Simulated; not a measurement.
# C₂H₉InS: trial inputs and their diagnosis

Aim: try 3 inputs for C₂H₉InS as typed, read how each ends, and find what has to change.

Computed with an electronic-structure code, Gaussian basis. Level: the settings change from run to run.

## 1. The geometry

The structure was relaxed beforehand with PBE0-D4/def2-TZVP. In takes a core potential in def2 sets; no spin-orbit term is included.

SMILES `C[S+](C)[InH3-]`, 13 atoms, charge 0, spin multiplicity 1.

Atoms are counted from 1 here; the program's logs count them from 0.

Bond lengths: C1–S2 1.796 Å, C1–H5 1.090 Å, C1–H6 1.091 Å, C1–H7 1.090 Å, S2–C3 1.796 Å, S2–In4 2.745 Å, C3–H8 1.090 Å, C3–H9 1.091 Å, C3–H10 1.090 Å, In4–H11 1.738 Å, In4–H12 1.728 Å, In4–H13 1.738 Å. Angles: S2–C1–H5 107.0°, S2–C1–H6 109.9°, S2–C1–H7 110.7°, H5–C1–H6 109.5°, H5–C1–H7 108.9°, H6–C1–H7 110.9°, C1–S2–C3 100.5°, C1–S2–In4 100.9°, C3–S2–In4 100.9°, S2–C3–H8 107.0°, S2–C3–H9 109.9°, S2–C3–H10 110.7°, H8–C3–H9 109.5°, H8–C3–H10 108.9°, H9–C3–H10 110.9°, S2–In4–H11 94.0°, S2–In4–H12 100.4°, S2–In4–H13 93.9° and more.

## 2. Input 1

File in.yaml:

```yaml
crystal:
  periodic: [false, false, false]
  atoms:
    - {symbol: C, position_ang: [-0.882611, 2.952986, -1.061930]}
    - {symbol: S, position_ang: [-1.301245, 0.540875, 1.288147]}
    - {symbol: C, position_ang: [1.788192, 0.498183, 2.691693]}
    - {symbol: In, position_ang: [-1.103034, -3.730518, -1.649132]}
    - {symbol: H, position_ang: [-2.645062, 3.075454, -2.119132]}
    - {symbol: H, position_ang: [-0.501706, 4.761045, -0.149405]}
    - {symbol: H, position_ang: [0.637531, 2.451180, -2.358000]}
    - {symbol: H, position_ang: [1.785170, -0.995967, 4.108200]}
    - {symbol: H, position_ang: [2.168587, 2.307259, 3.602415]}
    - {symbol: H, position_ang: [3.224345, 0.072269, 1.278020]}
    - {symbol: H, position_ang: [-1.112073, -2.061294, -4.477560]}
    - {symbol: H, position_ang: [-3.822696, -5.247772, -0.668709]}
    - {symbol: H, position_ang: [1.803150, -4.689651, -0.456830]}
basis:
  gaussian: {orbitals: def2-SVPD}
magnetization: {spin_polarized: true, initial_magnetization: 2}
hamiltonian: {xc: {name: SPW92}}
```

Run with:

```bash
> dft run in.yaml --threads 4 --pin off --events-out ev --progress --plain --max-ram 10444MiB
```

What it wrote:

```text
Functional definition: SPW92
  name "SPW92"
  cite "Dirac, Proc. Camb. Phil. Soc. 26, 376 (1930) doi:10.1017/S0305004100016108"
  cite "Slater, Phys. Rev. 81, 385 (1951) doi:10.1103/PhysRev.81.385"
  cite "Perdew & Wang, Phys. Rev. B 45, 13244 (1992) doi:10.1103/PhysRevB.45.13244"
  exchange = slater_x
  correlation = pw_c
1537 factors; their error is unknown
mean field evaluation 1: about -18076.1699 eV, gradient 4.9e1 eV
mean field evaluation 2: about -16678.5093 eV, gradient 1.5e2 eV
mean field evaluation 4: about -17996.5413 eV, gradient 7.5e1 eV
mean field evaluation 8: about -18119.9868 eV, gradient 2.8e0 eV
mean field evaluation 16: about -18120.3378 eV, gradient 9.2e-2 eV
mean field evaluation 32: about -18120.3393 eV, gradient 6.9e-5 eV
mean field evaluation 64: about -17760.0524 eV, gradient 9.8e1 eV
mean field evaluation 96: about -18120.3379 eV, gradient 1.5e-1 eV
mean field evaluation 128: about -18116.3476 eV, gradient 1.5e1 eV
mean field evaluation 160: about -18120.2693 eV, gradient 6.0e-1 eV
mean field evaluation 192: about -18117.0681 eV, gradient 7.8e0 eV
mean field evaluation 224: about -18120.1622 eV, gradient 5.2e-1 eV
mean field evaluation 256: about -18120.3220 eV, gradient 7.6e-3 eV
mean field evaluation 288: about -18120.2950 eV, gradient 2.0e-1 eV
mean field -18120.33933341 eV, -665.9101880955 hartree, gradient 3.8e-6 eV, S^2 3.356577; 12 other end points of the search recorded, 0 dependent functions left out
reference -18120.33942593 eV, -665.9101914959 hartree; 30, 28 occupied and 141, 143 virtual orbitals, 1537 factors
Total energy: -18120.33942593 eV, -665.9101914959 hartree
```

Wall time 13 s (4 threads of AMD EPYC 9R45, shared host).

What is wrong: The run converged, but a converged run isn't a right one. The coordinates are in bohr but typed as ångström. The shortest distance is 2.06 Å (C1–H5), against 1.09 Å in the relaxed molecule. It also asks for charge 0 and multiplicity 3, another species or state than the molecule above. Its energy is no property of the relaxed molecule. To mend it, multiply the coordinates by 0.529177, or take them from the file in ångström.

## 3. Input 2

File in.yaml:

```yaml
crystal:
  periodic: [false, false, false]
  atoms:
    - {symbol: C, position_ang: [-0.467057, 1.562652, -0.561949]}
    - {symbol: S, position_ang: [-0.688589, 0.286219, 0.681658]}
    - {symbol: C, position_ang: [0.946270, 0.263627, 1.424382]}
    - {symbol: In, position_ang: [-0.583700, -1.974104, -0.872683]}
    - {symbol: H, position_ang: [-1.399706, 1.627460, -1.121396]}
    - {symbol: H, position_ang: [-0.265491, 2.519435, -0.079062]}
    - {symbol: H, position_ang: [0.337367, 1.297108, -1.247799]}
    - {symbol: H, position_ang: [0.944671, -0.527043, 2.173965]}
    - {symbol: H, position_ang: [1.147566, 1.220948, 1.906315]}
    - {symbol: H, position_ang: [1.706249, 0.038243, 0.676299]}
    - {symbol: H, position_ang: [-0.588483, -1.090790, -2.369422]}
    - {symbol: H, position_ang: [-2.022883, -2.777000, -0.353865]}
    - {symbol: H, position_ang: [0.954185, -2.481655, -0.241744]}
basis:
  gaussian: {orbitals: def2-mTZVP}
magnetization: {spin_polarized: true, initial_magnetization: 6}
hamiltonian: {xc: {name: B3LYP}}
scf: {lower_state_search: light}
output: {forces: true}
```

Launched as before.

What it wrote:

```text
Functional definition: B3LYP
  name "B3LYP"
  cite "Stephens, Devlin, Chabalowski & Frisch, J. Phys. Chem. 98, 11623 (1994) doi:10.1021/j100096a001"
  cite "Becke, Phys. Rev. A 38, 3098 (1988) doi:10.1103/PhysRevA.38.3098"
  cite "Lee, Yang & Parr, Phys. Rev. B 37, 785 (1988) doi:10.1103/PhysRevB.37.785"
  cite "Vosko, Wilk & Nusair, Can. J. Phys. 58, 1200 (1980) doi:10.1139/p80-159"
  parameter a0 = 0.2
  parameter ax = 0.72
  parameter ac = 0.81
  exchange = (1 - a0 - ax)*slater_x + ax*b88_x + a0*exact_x
  correlation = (1 - ac)*vwn_rpa_c + ac*lyp_c
1306 factors; integrals over basis functions are off by at most 1.0e-3 eV
mean field evaluation 1: about -18193.9729 eV, gradient 6.0e1 eV
mean field evaluation 2: about -18029.0053 eV, gradient 1.4e2 eV
mean field evaluation 4: about -18171.7658 eV, gradient 5.6e1 eV
mean field evaluation 8: about -18215.5240 eV, gradient 1.0e0 eV
mean field evaluation 16: about -18215.7535 eV, gradient 2.1e-2 eV
mean field evaluation 32: about -18215.6680 eV, gradient 1.3e0 eV
mean field -18215.75351714 eV, -669.4165946736 hartree, gradient 4.3e-5 eV, S^2 12.007728; 5 other end points of the search recorded, 0 dependent functions left out
the calculation of the forces begins
reference -18215.75384874 eV, -669.4166068597 hartree; 32, 26 occupied and 91, 97 virtual orbitals, 1306 factors
Total energy: -18215.75384874 eV, -669.4166068597 hartree
Atom 0 at    -0.467057     1.562652    -0.561949 Å, force     0.716768     1.515121    -0.949998 eV/Å
Atom 1 at    -0.688589     0.286219     0.681658 Å, force    -3.831006    -0.661853     2.295001 eV/Å
Atom 2 at     0.946270     0.263627     1.424382 Å, force     1.775976     0.548734     0.530118 eV/Å
Atom 3 at    -0.583700    -1.974104    -0.872683 Å, force    -0.219167    -1.508467    -0.823919 eV/Å
Atom 4 at    -1.399706     1.627460    -1.121396 Å, force     0.073131    -0.111975     0.234591 eV/Å
Atom 5 at    -0.265491     2.519435    -0.079062 Å, force     0.255133     0.309018    -0.146147 eV/Å
Atom 6 at     0.337367     1.297108    -1.247799 Å, force     0.327537     0.204927    -0.149415 eV/Å
Atom 7 at     0.944671    -0.527043     2.173965 Å, force    -0.193350     0.131572    -0.138903 eV/Å
Atom 8 at     1.147566     1.220948     1.906315 Å, force     0.379148     0.197329     0.025962 eV/Å
Atom 9 at     1.706249     0.038243     0.676299 Å, force     0.363468     0.171352    -0.094616 eV/Å
Atom 10 at    -0.588483    -1.090790    -2.369422 Å, force     0.100904     1.897243    -3.356294 eV/Å
Atom 11 at    -2.022883    -2.777000    -0.353865 Å, force    -3.208525    -1.563504     1.299936 eV/Å
Atom 12 at     0.954185    -2.481655    -0.241744 Å, force     3.459982    -1.129496     1.273686 eV/Å
Dipole moment:     0.239894     0.719938     0.298542 e Å
```

It took 2.6 s on 4 threads of AMD EPYC 9R45, shared host.

**Diagnosis.** The run converged, but a converged run isn't a right one. The spin is set far too high for this molecule. It asks for 6 unpaired electrons; the ground state has 0. Its energy belongs to an excited spin state, not the ground state. Fix: set initial_magnetization back to that of the ground state.

## 4. Input 3

File in.yaml:

```yaml
crystal:
  periodic: [false, false, false]
  atoms:
    - {symbol: C, position_ang: [-0.368250, 1.388446, -0.741231]}
    - {symbol: S, position_ang: [-0.845922, 0.406083, 0.488303]}
    - {symbol: C, position_ang: [0.765864, 0.311221, 1.302757]}
    - {symbol: In, position_ang: [-0.625540, -2.117290, -0.880162]}
    - {symbol: H, position_ang: [-1.449157, 1.422025, -1.138767]}
    - {symbol: H, position_ang: [-0.350123, 2.458339, -0.150846]}
    - {symbol: H, position_ang: [0.317099, 1.337119, -1.067053]}
    - {symbol: H, position_ang: [1.307289, -0.669412, 2.547425]}
    - {symbol: H, position_ang: [0.931525, 1.157970, 1.812300]}
    - {symbol: H, position_ang: [1.808457, -0.018417, 0.991549]}
    - {symbol: H, position_ang: [-0.546244, -1.172554, -2.572576]}
    - {symbol: H, position_ang: [-2.037181, -2.979779, -0.332516]}
    - {symbol: H, position_ang: [0.760176, -2.525040, -0.350084]}
basis:
  gaussian: {orbitals: def2-SVP, final_grid: {core_spheres: 5, valence_spheres: 4, degree: 11}, point_charges: [{charge: 2.00, position_ang: [5.328, -0.236, -0.197]}]}
total_charge: -1
magnetization: {spin_polarized: true, initial_magnetization: 1}
hamiltonian: {xc: {name: B2PLYP}}
scf: {lower_state_search: full}
smearing: {width: 0.1}
```

The command is unchanged.

What it wrote:

```text
Error: YAML parse error: error: line 23 column 1: unknown field `smearing`, expected one of crystal, accuracy, basis, kpoints, hamiltonian, magnetization, projection, total_charge, correlation, batch, efield, external_charges, scf, relax, neb, saddle, md, ramp, phonons, dielectric, real_time, elastic, magnetic_configurations, gw, evaluate, workflow, output, checkpoint, execution
  --> <input>:23:1
   |
21 | hamiltonian: {xc: {name: B2PLYP}}
22 | scf: {lower_state_search: full}
23 | smearing: {width: 0.1}
   | ^ unknown field `smearing`, expected one of crystal, accuracy, basis, kpoints, hamiltonian, magnetization, projection, total_charge, correlation, batch, efield, external_charges, scf, relax, neb, saddle, md, ramp, phonons, dielectric, real_time, elastic, magnetic_configurations, gw, evaluate, workflow, output, checkpoint, execution
```

Wall time 0.05 s (4 threads of AMD EPYC 9R45, shared host).

**Diagnosis.** The program refused the input. The input holds a key that doesn't belong there. It also asks for charge -1 and multiplicity 2, another species or state than the molecule above. Its coordinates are also moved off the relaxed structure. To mend it, remove the key, or spell it as the input reference has it.

## 5. How the tries ended

| input | level | ended | cause | time |
| --- | --- | --- | --- | --- |
| 1 | SPW92/def2-SVPD | converged | the coordinates are in bohr but typed as ångström | 13 s |
| 2 | B3LYP/def2-mTZVP | converged | the spin is set far too high for this molecule | 2.6 s |
| 3 | B2PLYP/def2-SVP | refused | the input holds a key that doesn't belong there | 0.05 s |

**Reading.** 2 converged, 1 refused. A refusal costs no computing time. The dangerous case is the input that converges on a wrong geometry, charge, spin, basis or grid: often only a look at the input shows it.
